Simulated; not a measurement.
# LiZr3N2: from a guess to a relaxed structure, part 3 of 3

The task: take a trial cell of LiZr3N2 to zero force and stress.

DFT PBE, scalar-relativistic, plane waves, PAW. Earlier steps stand in the parts before.

## 4. Spin check on a coarse mesh

input.yaml reads:

```yaml
crystal:
  lattice:
    - [3.562263564, 2.0566738276, 3.1751151523]
    - [-3.562263564, 2.0566738276, 3.1751151523]
    - [0.0, -4.1133476552, 3.1751151523]
  atoms:
    - { symbol: Li, position: [0.5, 0.5, 0.5] }
    - { symbol: Zr, position: [0.0, 0.5, 0.5], spin: 1.0 }
    - { symbol: Zr, position: [0.5, 0.5, 0.0], spin: 1.0 }
    - { symbol: Zr, position: [0.5, 0.0, 0.5], spin: 1.0 }
    - { symbol: "N", position: [0.2994456417, 0.2994456417, 0.2994456417] }
    - { symbol: "N", position: [0.7005543583, 0.7005543583, 0.7005543583] }
basis:
  ecutwfc: 420
kpoints:
  mp_grid: { grid: [3, 3, 3] }
hamiltonian:
  xc: pbe
scf:
  occupations: { method: gaussian, width: 0.1 }
  lower_state_search: "off"
output:
  forces: true
  stress: true
  eigenvalues: true
  populations: true
magnetization:
  spin_polarized: true
```

The run is started by

```bash
> dft run input.yaml --threads 1 --pin off --max-ram 2560MiB --backend cpu --events-out ev --progress --plain --runs-dir out
```

Log (excerpt; [...] marks lines left out):

```text
[...]
SCF converged after 20 iterations
Magnetization: -0.0003 μB (24.4998 up, 24.5002 down)
Absolute magnetization: 0.0003 μB (∫|ρ↑−ρ↓|, with the PAW one-centre terms)
Spin contamination: 0.0000 ħ² per cell (⟨S²⟩ above its minimum at these occupations)
[...]
        0.000000       0.475304       0.000000
        0.000000       0.000000      -0.434091
  P = ⅓ Tr σ = 0.1722 GPa (1.722 kbar)
--- Band table (eV; the first three rows and the last of 12) ---
[...]
--- Löwdin populations: 6 sites ---
  site symbol       q [e]    m [muB]
     0     Li      2.5099    -0.0000
     1     Zr     11.5111    -0.0001
     2     Zr     11.5111    -0.0001
     3     Zr     11.5111    -0.0001
     4      N      5.7969     0.0000
     5      N      5.7969     0.0000
  spilling = 0.007406 (of n_electrons = 49.000000)
```

It took 17 s on 1 thread of Intel Xeon at 2.50GHz (Skylake/Cascade Lake), shared host; peak memory 0.43 GiB.

By site:

```tsv
atom	Löwdin electrons
Li1	2.51
Zr2	11.51
Zr3	11.51
Zr4	11.51
N5	5.80
N6	5.80
```

The Löwdin counts miss 0.36 of the 49 electrons, which the atomic orbitals do not span, so they are no charges.

The same cell is solved with trial moments on Zr. The largest site moment that stays is 0.00 μB and the cell's total 0.00 μB. The workflow keeps spin only above 0.25 μB on a site, so the next run goes without spin.

## 5. Relaxation on the finer mesh

The end of the coarse run is made exact in the group found at a tolerance of 0.06 Å and reduced to its primitive cell.

input.yaml reads:

```yaml
crystal:
  lattice:
    - [3.562263564, 2.0566738276, 3.1751151523]
    - [-3.562263564, 2.0566738276, 3.1751151523]
    - [0.0, -4.1133476552, 3.1751151523]
  atoms:
    - { symbol: Li, position: [0.5, 0.5, 0.5] }
    - { symbol: Zr, position: [0.0, 0.5, 0.5] }
    - { symbol: Zr, position: [0.5, 0.5, 0.0] }
    - { symbol: Zr, position: [0.5, 0.0, 0.5] }
    - { symbol: "N", position: [0.2994456417, 0.2994456417, 0.2994456417] }
    - { symbol: "N", position: [0.7005543583, 0.7005543583, 0.7005543583] }
basis:
  ecutwfc: 420
kpoints:
  mp_grid: { grid: [6, 6, 6] }
hamiltonian:
  xc: pbe
scf:
  occupations: { method: gaussian, width: 0.1 }
output:
  forces: true
  stress: true
  eigenvalues: true
  write_density: true
  write_potential: true
  elf: true
  volumetric_format: npy
relax:
  adjacent_minimum: "off"
  f_tol: 0.01
  max_steps: 80
  cell: { stress_tol: 0.05 }
```

The run is started by

```bash
> dft run input.yaml --threads 1 --pin off --max-ram 2560MiB --backend cpu --events-out ev --progress --plain --runs-dir out
```

Log:

```text
Warning: RAYON_NUM_THREADS=1 ignored (pool sized by the plan → 1); use --threads N
[... 10 set-up lines as earlier in the session ...]
Crystal: 6 atoms, lattice volume = 139.573 Å³
Basis set: ecut = 420 eV, 2711 PW (Γ), exchange–correlation on 72×72×72 points (8 copies of the dense FFT grid, shifted against one another)
Bands: 31, of which v1, the nominal top of the filled ones, is band 25 counted from 1 (24 counted from 0)
[... 1 set-up line as earlier in the session ...]
Space group: R-3m (ITA 166), of the structure as read, at distance tolerance 5.2e-5 Å
k-points: 32 of 216
[... 10 set-up lines as earlier in the session ...]
SCF iter   1: F=—  HF=-13524.138855 eV  |F-HF|=—  |Δ(HF+E_count)|=         —  Δρ=5.94e-3  dr2=7.21e-2  ethr=1.77e-3  ⟨swp⟩=4.3  Hψ=4002  notcnv=0
preconditioner: auto → LDOS  [metal: Δε(μ)=0.005 eV  Ē_g=5.807 eV  σ=0.100 eV  W_gap=0.03  n_scr=26 (ndim 8)  ℏωp=15.1 eV  f_vac=0.048  D(μ)=6.97/eV (n_scr^D=74)  β→1.0]
SCF iter   2: F=—  HF=-13524.130439 eV  |F-HF|=—  |Δ(HF+E_count)|=   8.42e-3  Δρ=2.75e-3  dr2=9.71e-3  ethr=1.47e-4  ⟨swp⟩=3.0  Hψ=2173  notcnv=0  defer=17
SCF iter   3: F=—  HF=-13524.130096 eV  |F-HF|=—  |Δ(HF+E_count)|=   3.43e-4  Δρ=8.19e-4  dr2=1.22e-3  ethr=1.98e-5  ⟨swp⟩=2.9  Hψ=1901  notcnv=0  defer=17
SCF iter   4: F=—  HF=-13524.130431 eV  |F-HF|=—  |Δ(HF+E_count)|=   3.35e-4  Δρ=5.00e-4  dr2=4.08e-4  ethr=2.50e-6  ⟨swp⟩=2.0  Hψ=1330  notcnv=0  defer=17
SCF iter   5: F=—  HF=-13524.130393 eV  |F-HF|=—  |Δ(HF+E_count)|=   3.75e-5  Δρ=8.52e-5  dr2=1.45e-5  ethr=8.33e-7  ⟨swp⟩=2.0  Hψ=1300  notcnv=0  defer=17
SCF iter   6: F=—  HF=-13524.130409 eV  |F-HF|=—  |Δ(HF+E_count)|=   1.51e-5  Δρ=3.04e-5  dr2=1.74e-6  ethr=2.96e-8  ⟨swp⟩=2.0  Hψ=1356  notcnv=0  defer=8
SCF iter   7: F=—  HF=-13524.130410 eV  |F-HF|=—  |Δ(HF+E_count)|=   1.00e-6  Δρ=8.04e-6  dr2=1.73e-7  ethr=3.54e-9  ⟨swp⟩=2.0  Hψ=1332  notcnv=0  defer=7
SCF iter   8: F=-13524.130410 eV  HF=-13524.130410 eV  |F-HF|=5.96e-9  |Δ(HF+E_count)|=   1.64e-7  Δρ=1.63e-6  dr2=6.07e-9  ethr=2.04e-10  ⟨swp⟩=12.2  Hψ=6261  notcnv=0
SCF 1 converged in 8 iterations: F = -13524.130410 eV  dr2 = 6.07e-9
relax step   1: F+E_penalty+E_count = -13524.13040974 eV  Δ(F+E_penalty+E_count) = +0.000e0 eV  max|allowed force component| = 3.082e-2 eV/Å  Δτ_max = 0.0000 Å  P = +0.237 GPa  Ω = 139.573 Å³  (8 SCF iters, dr2 threshold 1.00e-7 eV, accepted)
Crystal: 6 atoms, lattice volume = 140.028 Å³
Basis set: ecut = 420 eV, 2723 PW (Γ), exchange–correlation on 72×72×72 points (8 copies of the dense FFT grid, shifted against one another)
[... 2 set-up lines as earlier in the session ...]
iter 1 solved again at ethr=1.02e-6 eV; its pass at ethr=3.10e-3 eV (dr2=5.01e-4 eV) is discarded
SCF iter   1: F=—  HF=-13524.130369 eV  |F-HF|=—  |Δ(HF+E_count)|=         —  Δρ=4.38e-4  dr2=4.53e-4  ethr=1.02e-6  ⟨swp⟩=2.0  Hψ=4898  notcnv=0
preconditioner: auto → LDOS  [metal: Δε(μ)=0.003 eV  Ē_g=5.793 eV  σ=0.100 eV  W_gap=0.02  n_scr=26 (ndim 8)  ℏωp=15.0 eV  f_vac=0.057  D(μ)=6.87/eV (n_scr^D=62)  β→1.0]
SCF iter   2: F=—  HF=-13524.130321 eV  |F-HF|=—  |Δ(HF+E_count)|=   4.85e-5  Δρ=4.55e-4  dr2=3.04e-4  ethr=9.24e-7  ⟨swp⟩=2.0  Hψ=1358  notcnv=0
SCF iter   3: F=—  HF=-13524.130263 eV  |F-HF|=—  |Δ(HF+E_count)|=   5.81e-5  Δρ=5.78e-5  dr2=8.24e-6  ethr=6.21e-7  ⟨swp⟩=2.0  Hψ=1289  notcnv=0
SCF iter   4: F=—  HF=-13524.130271 eV  |F-HF|=—  |Δ(HF+E_count)|=   8.35e-6  Δρ=1.72e-5  dr2=1.05e-6  ethr=1.68e-8  ⟨swp⟩=2.0  Hψ=1284  notcnv=0
SCF iter   5: F=-13524.130271 eV  HF=-13524.130271 eV  |F-HF|=3.26e-8  |Δ(HF+E_count)|=   7.44e-8  Δρ=4.36e-6  dr2=3.61e-8  ethr=4.12e-10  ⟨swp⟩=9.8  Hψ=6765  notcnv=0
SCF 2 converged in 5 iterations: F = -13524.130271 eV  dr2 = 3.61e-8
relax step   2: F+E_penalty+E_count = -13524.13027118 eV  Δ(F+E_penalty+E_count) = +1.386e-4 eV  max|allowed force component| = 1.114e-2 eV/Å  Δτ_max = 0.0005 Å  P = -0.033 GPa  Ω = 140.028 Å³  energy of the carried Pulay correction = -4.096e-4 eV  (5 SCF iters, dr2 threshold 2.02e-7 eV, accepted)
Crystal: 6 atoms, lattice volume = 139.931 Å³
iter 1 solved again at ethr=4.56e-8 eV; its pass at ethr=3.10e-3 eV (dr2=2.23e-5 eV) is discarded
SCF iter   1: F=—  HF=-13524.130390 eV  |F-HF|=—  |Δ(HF+E_count)|=         —  Δρ=1.05e-4  dr2=2.05e-5  ethr=4.56e-8  ⟨swp⟩=2.5  Hψ=4762  notcnv=0
preconditioner: auto → LDOS  [metal: Δε(μ)=0.004 eV  Ē_g=5.800 eV  σ=0.100 eV  W_gap=0.02  n_scr=26 (ndim 8)  ℏωp=15.1 eV  f_vac=0.056  D(μ)=6.87/eV (n_scr^D=62)  β→1.0]
SCF iter   2: F=—  HF=-13524.130394 eV  |F-HF|=—  |Δ(HF+E_count)|=   4.33e-6  Δρ=5.78e-5  dr2=4.68e-6  ethr=4.19e-8  ⟨swp⟩=2.0  Hψ=1361  notcnv=0
SCF iter   3: F=—  HF=-13524.130394 eV  |F-HF|=—  |Δ(HF+E_count)|=   8.07e-8  Δρ=2.98e-5  dr2=1.55e-6  ethr=9.55e-9  ⟨swp⟩=2.0  Hψ=1337  notcnv=0
SCF iter   4: F=—  HF=-13524.130394 eV  |F-HF|=—  |Δ(HF+E_count)|=   1.94e-7  Δρ=9.13e-6  dr2=2.14e-7  ethr=3.15e-9  ⟨swp⟩=2.0  Hψ=1192  notcnv=0
SCF iter   5: F=—  HF=-13524.130394 eV  |F-HF|=—  |Δ(HF+E_count)|=   3.90e-8  Δρ=2.64e-6  dr2=1.47e-8  ethr=4.36e-10  ⟨swp⟩=2.0  Hψ=1276  notcnv=0
SCF iter   6: F=-13524.130394 eV  HF=-13524.130394 eV  |F-HF|=1.38e-10  |Δ(HF+E_count)|=  7.68e-10  Δρ=4.38e-7  dr2=5.37e-10  ethr=1.69e-11  ⟨swp⟩=7.0  Hψ=5508  notcnv=0
SCF 3 converged in 6 iterations: F = -13524.130394 eV  dr2 = 5.37e-10
relax step   3: F+E_penalty+E_count = -13524.13039417 eV  Δ(F+E_penalty+E_count) = -1.230e-4 eV  max|allowed force component| = 7.736e-3 eV/Å  Δτ_max = 0.0014 Å  P = +0.003 GPa  Ω = 139.931 Å³  energy of the carried Pulay correction = -3.226e-4 eV  (6 SCF iters, dr2 threshold 8.30e-9 eV, accepted)
Initial wavefunctions: pseudopotential atomic-orbital guess (no wavefunctions were taken with the density)
iter 1 solved again at ethr=9.58e-8 eV; its pass at ethr=3.10e-3 eV (dr2=4.69e-5 eV) is discarded
SCF iter   1: F=—  HF=-13524.130684 eV  |F-HF|=—  |Δ(HF+E_count)|=         —  Δρ=1.15e-5  dr2=1.72e-8  ethr=9.58e-8  ⟨swp⟩=3.4  Hψ=7057  notcnv=0
preconditioner: auto → LDOS  [metal: Δε(μ)=0.004 eV  Ē_g=5.799 eV  σ=0.100 eV  W_gap=0.02  n_scr=26 (ndim 8)  ℏωp=15.1 eV  f_vac=0.056  D(μ)=6.87/eV (n_scr^D=62)  β→1.0]
SCF iter   2: F=—  HF=-13524.130695 eV  |F-HF|=—  |Δ(HF+E_count)|=   1.08e-5  Δρ=3.91e-6  dr2=1.98e-8  ethr=3.51e-11  ⟨swp⟩=2.9  Hψ=1967  notcnv=0
SCF iter   3: F=—  HF=-13524.130695 eV  |F-HF|=—  |Δ(HF+E_count)|=   1.54e-8  Δρ=1.01e-6  dr2=7.53e-10  ethr=3.51e-11  ⟨swp⟩=2.0  Hψ=1313  notcnv=0
SCF iter   4: F=-13524.130695 eV  HF=-13524.130695 eV  |F-HF|=2.04e-10  |Δ(HF+E_count)|=   1.18e-8  Δρ=1.41e-7  dr2=3.18e-11  ethr=1.00e-12  ⟨swp⟩=6.0  Hψ=5227  notcnv=0
SCF 4 converged in 4 iterations: F = -13524.130695 eV  dr2 = 3.18e-11
relax step   4: F+E_penalty+E_count = -13524.13069523 eV  Δ(F+E_penalty+E_count) = -3.011e-4 eV  max|allowed force component| = 7.701e-3 eV/Å  Δτ_max = 0.0000 Å  P = +0.006 GPa  Ω = 139.931 Å³  stress off target by 1.80e-2 GPa  SCF on the basis re-selected at this cell (its energy is not comparable with the rows above)  (4 SCF iters)
basis re-selected at this cell: Δ(F+E_penalty+E_count) = -3.011e-4 eV, ΔP = +0.003 GPa vs the last step (what re-selecting the basis moved, of the pressure what is left beyond the Pulay correction that the steps carried, after the strain that the cell walked since its last selection, with what the two solves' SCF thresholds leave and, on support functions, any second-order correction that the steps lacked; it is no measure of the basis error at this ecutwfc). This SCF's stress stands 1.80e-2 GPa from its target on what of the cell is left free (relax.cell.stress_tol is 5.00e-2 GPa) and its largest allowed force component is 7.70e-3 eV/Å (relax.f_tol is 1.00e-2 eV/Å): within both
SCF converged after 4 iterations
Free energy (F): -13524.130695 eV
Harris-Foulkes:  -13524.130695 eV  (|F-HF|=2.04e-10)
Internal energy: -13524.096357 eV  (E = F + TS)
E sigma→0 (E₀):  -13524.113526 eV
Entropy (-TS):   -0.034338 eV (-5.723 meV/atom)
Fermi energy:    7.171723 eV
--- Per-component energies (eV) ---
  E_band       = -643.498940
  E_kinetic    = 1276.653460
  E_local      = -3992.264707  (includes V_loc(G=0)·N_el)
  E_nonlocal   = 297.144443
  E_hartree    = 1399.397385
  E_xc         = -611.876414
  E_vxc        = -733.748922  (∫ρ·V_xc dr)
  E_paw        = -9136.244367  (= ΣΔE_a)
  E_vpaw       = -290.078055  (= ΣTr[D̂ρ^β])
  E_aug_tail   = 0.000255  (compensation charges beyond the density's cutoff)
  E_ewald      = -2756.906412
  E_smearing   = -0.034338  (= −TS)
  E_closure    = 0.000000  (closes the sum)
  Σ components = -13524.130695   (vs F -13524.130695, Δ=0.00e0)
--- Forces (eV/Å), atoms counted from 1 ---
  atom   1  Li     0.00000000    -0.00000000     0.00000000
  atom   2  Zr     0.00000000     0.00000000    -0.00000000
  atom   3  Zr     0.00000000     0.00000000    -0.00000000
  atom   4  Zr     0.00000000     0.00000000     0.00000000
  atom   5  N      0.00000000    -0.00000000    -0.00770059
  atom   6  N      0.00000000     0.00000000     0.00770059
  max |Σ_I F_I| component: 8.67e-19 eV/Å
--- Stress (GPa, compression-positive) ---
       -0.000061       0.000000       0.000000
        0.000000      -0.000061      -0.000000
        0.000000      -0.000000       0.018020
  P = ⅓ Tr σ = 0.0060 GPa (0.060 kbar)
--- Band table (eV; the first three rows and the last of 32) ---
  k-point 0: bands = ["-42.4166", "-42.3815", "-42.3815", "-38.1735", "-20.8542", "-20.5619", "-20.5619", "-20.4454", "-20.4175", "-20.4175", "-20.3620", "-20.3479", "-20.3479", "-7.5866", "-5.5972", "1.8752", "1.8752", "2.6729", "4.0264", "4.4211", "5.1030", "5.1030", "6.2727", "6.2727", "7.2700", "7.2700", "7.6242", "8.7182", "8.7182", "9.1030", "9.1030"]
  k-point 1: bands = ["-42.4145", "-42.3834", "-42.3815", "-38.1740", "-20.8283", "-20.5594", "-20.5523", "-20.4496", "-20.4183", "-20.4167", "-20.3755", "-20.3656", "-20.3532", "-7.4832", "-5.7433", "1.9610", "2.0707", "2.7474", "3.9879", "4.4256", "4.8368", "4.8410", "6.3599", "6.3763", "7.2655", "7.4117", "7.6125", "8.2299", "8.5033", "9.1243", "9.2502"]
  k-point 2: bands = ["-42.4091", "-42.3885", "-42.3815", "-38.1749", "-20.7634", "-20.5535", "-20.5268", "-20.4645", "-20.4513", "-20.4199", "-20.4067", "-20.3745", "-20.3636", "-7.2067", "-6.1014", "2.1655", "2.5924", "2.9491", "3.7569", "4.0657", "4.3645", "4.8377", "6.1875", "6.6426", "7.1549", "7.3996", "7.6492", "7.9641", "8.4893", "9.1462", "9.2841"]
  k-point 31: bands = ["-42.4037", "-42.3867", "-42.3867", "-38.1792", "-20.8587", "-20.5636", "-20.5636", "-20.4884", "-20.4117", "-20.3576", "-20.3576", "-20.3477", "-20.3477", "-7.6535", "-5.5192", "1.8189", "1.8189", "2.8020", "4.1379", "4.9503", "4.9503", "5.1620", "5.1620", "6.5016", "7.8890", "8.0654", "8.0654", "8.4714", "8.4714", "9.4498", "9.4879"]
--- Relaxed structure (3 steps of the walk, 3 accepted, 1 SCFs on fresh bases) ---
  F+E_penalty+E_count = -13524.13069523 eV   max|allowed force component| = 7.701e-3 eV/Å   (the final SCF, on the basis selected at the relaxed cell)
  cell:  # Å, volume = 139.9314 Å³
    - [3.5654038804385464, 2.058486890140931, 3.177657135818238]
    - [-3.5654038804385464, 2.058486890140931, 3.177657135818238]
    - [6.847040610961698e-19, -4.116973780281862, 3.177657135818238]
  atoms:
    - { symbol: Li, position: [0.49999999999999994, 0.49999999999999994, 0.49999999999999994] }
    - { symbol: Zr, position: [0.0, 0.5, 0.5] }
    - { symbol: Zr, position: [0.5, 0.5, 0.0] }
    - { symbol: Zr, position: [0.5, 0.0, 0.5] }
    - { symbol: N, position: [0.29934454971167085, 0.29934454971167085, 0.29934454971167085] }
    - { symbol: N, position: [0.7006554502883291, 0.7006554502883291, 0.7006554502883291] }
```

It took 75 s on 1 thread of Intel Xeon at 2.50GHz (Skylake/Cascade Lake), shared host; peak memory 0.48 GiB.

Step by step:

```csv
step,E - E(step 1) (eV/cell),largest force component (eV/Å),pressure (GPa),volume (Å³)
1,0.0000,0.0308,0.24,139.57
2,0.0001,0.0111,-0.03,140.03
3,0.0000,0.0077,0.00,139.93
4,-0.0003,0.0077,0.01,139.93
```

Step 1 is the start. Step 4 repeats the geometry before it on a plane-wave basis chosen anew for that cell, so its energy need not be comparable with the rows above.

Lengths and angles in the start's conventional setting:

|  | before | after | change |
| --- | --- | --- | --- |
| a (Å) | 7.125 | 7.131 | +0.1 % |
| b (Å) | 7.125 | 7.131 | +0.1 % |
| c (Å) | 9.525 | 9.533 | +0.1 % |
| volume (Å³/atom) | 23.26 | 23.32 | +0.3 % |
| shortest distance (Å) | 1.910 | 1.913 | +0.1 % |
| space group (0.01 Å) | R-3m | R-3m | same |

Forces and stress were held to the start's 12 operations: a distortion of lower symmetry was not tested.

Axes a, b and c in the maps are those of this run's conventional cell (a, b, c = 7.131, 7.131, 9.533 Å).

Density in a lattice plane of the grid's cell (edges 7.13 and 9.53 Å, at 0.000 of the third edge), which holds Li and Zr and N.

Values in e/Å³, 12 rows by 8 columns:
```
0.01 0.02 0.04 0.25 1.57 0.25 0.04 0.02
0.10 0.05 0.05 0.09 0.10 0.09 0.05 0.05
2.26 0.39 0.13 0.09 0.07 0.09 0.13 0.39
3.08 0.58 0.41 0.10 0.05 0.10 0.41 0.58
0.32 0.18 0.19 0.07 0.04 0.07 0.19 0.18
7.74 0.12 0.12 0.06 0.03 0.06 0.12 0.12
0.32 0.18 0.19 0.07 0.04 0.07 0.19 0.18
3.08 0.58 0.41 0.10 0.05 0.10 0.41 0.58
2.26 0.39 0.13 0.09 0.07 0.09 0.13 0.39
0.10 0.05 0.05 0.09 0.10 0.09 0.05 0.05
0.01 0.02 0.04 0.25 1.57 0.25 0.04 0.02
0.01 0.01 0.04 1.00 2.73 1.00 0.04 0.01
```
Columns run along the first of these edges and rows up along the second, over one cell in 8 and 12 even steps from the bottom left corner. Atoms in the plane (fractional): Li at (1.00, 0.50), Zr at (0.50, 0.00), N at (1.00, 0.30), N at (1.00, 0.70).

ELF in the same plane.

Ten even steps from ' ' (0.01) to '@' (0.95):
```
      ........**%%##%%**........    
      ..::--::::--==--::::--::..    
::::..  ::==++--::..::--++==::  ..::
####++..  ::==****++****==::  ..++##
##%%##::    ..--++++++--..    ::##%%
  **##::..::....::--::....::..::##**
**%%**..::::..  ......  ..::::..**%%
**++--....::..  ......  ..::....--++
--  ..::------::......::------::..  
@@##  ==****++--::..::--++****==  ##
--  ..::------::......::------::..  
**++--....::..  ......  ..::....--++
**%%**..::::..  ......  ..::::..**%%
  **##::..::....::--::....::..::##**
##%%##::    ..--++++++--..    ::##%%
####++..  ::==****++****==::  ..++##
::::..  ::==++--::..::--++==::  ..::
      ..::--::::--==--::::--::..    
      ........**%%##%%**........    
      ....  ..##**  **##..  ....    
```
Columns run along the first of these edges and rows up along the second, over one cell in 18 and 20 even steps from the bottom left corner. Atoms in the plane (fractional): Li at (1.00, 0.50), Zr at (0.50, 0.00), N at (1.00, 0.30), N at (1.00, 0.70).

Both are smooth fields of the valence electrons: close to the nuclei they are not physical.

Outside the cores ELF peaks at 0.85 in the shell around N, 0.7 Å from N; 0.85 beside N, off the lines to its neighbours, 0.7 Å from N; 0.65 between the atoms, 1.9 Å from Li.

## 6. Variant: lower_state_search off

Edit input.yaml of step 5 so:

```diff
@@ -20,10 +20,7 @@
   occupations: { method: gaussian, width: 0.1 }
+  lower_state_search: "off"
 output:
   forces: true
+  eigenvalues: true
   stress: true
-  eigenvalues: true
-  write_density: true
-  write_potential: true
-  elf: true
-  volumetric_format: npy
 relax:
```

The run is started by

```bash
> dft run input.yaml --threads 1 --pin off --max-ram 2560MiB --backend cpu --events-out ev --progress --plain --runs-dir out
```

Log (excerpt; [...] marks lines left out):

```text
Warning: RAYON_NUM_THREADS=1 ignored (pool sized by the plan → 1); use --threads N
[...]
[... 5 set-up lines as earlier in the session ...]
[...]
Crystal: 6 atoms, lattice volume = 139.573 Å³
[...]
    - [6.84707505347269e-19, -4.116973796325746, 3.177657150300632]
  atoms:
    - { symbol: Li, position: [0.49999999999999994, 0.49999999999999994, 0.49999999999999994] }
    - { symbol: Zr, position: [-5.551115123125783e-17, 0.5, 0.5] }
    - { symbol: Zr, position: [0.5, 0.5, -5.551115123125783e-17] }
    - { symbol: Zr, position: [0.5, -5.551115123125783e-17, 0.5] }
    - { symbol: N, position: [0.2993445574808698, 0.2993445574808698, 0.2993445574808698] }
    - { symbol: N, position: [0.70065544251913, 0.70065544251913, 0.70065544251913] }
```

It took 72 s on 1 thread of Intel Xeon at 2.50GHz (Skylake/Cascade Lake), shared host; peak memory 0.48 GiB.

```tsv
run	ending	energy change	pressure (GPa)	gap (eV)	force (eV/Å)	cycles	time
step 5	converged	0	0.0	0.00	0.01	-	75 s
variant	converged	0.0 meV/atom	0.0	0.00	0.01	-	72 s
```

The changed input (search for lower states) leaves the energy the same to the digits printed.

## 7. Outcome

This closing draws on all 3 parts. Changes of volume or cell count from the first structure of part 1.

| quantity | value |
| --- | --- |
| symmetry at the end (tolerance 0.05 Å) | space group R-3m (No. 166) |
| conventional cell | a = 7.131 Å, b = 7.131 Å, c = 9.533 Å, α = 90.00°, β = 90.00°, γ = 120.00° |
| volume | 23.32 Å³/atom |
| energy over the elements (uncorrected; H, N, O, F and Cl as molecules) | +0.02 eV/atom |
| gap on the mesh | none (metal) |

**Reading.** The space group R-3m (No. 166) is kept, and the volume per atom grows by 60.2 % from the first guess. The formation energy of this structure is too near zero to say whether it is bound against the elements. No finished test with a distortion of lower symmetry is shown, so the end may be a saddle point. A spin-polarised run here lost its starting moments, which speaks against magnetism, though one start doesn't rule it out. Other magnetic orders were not searched.
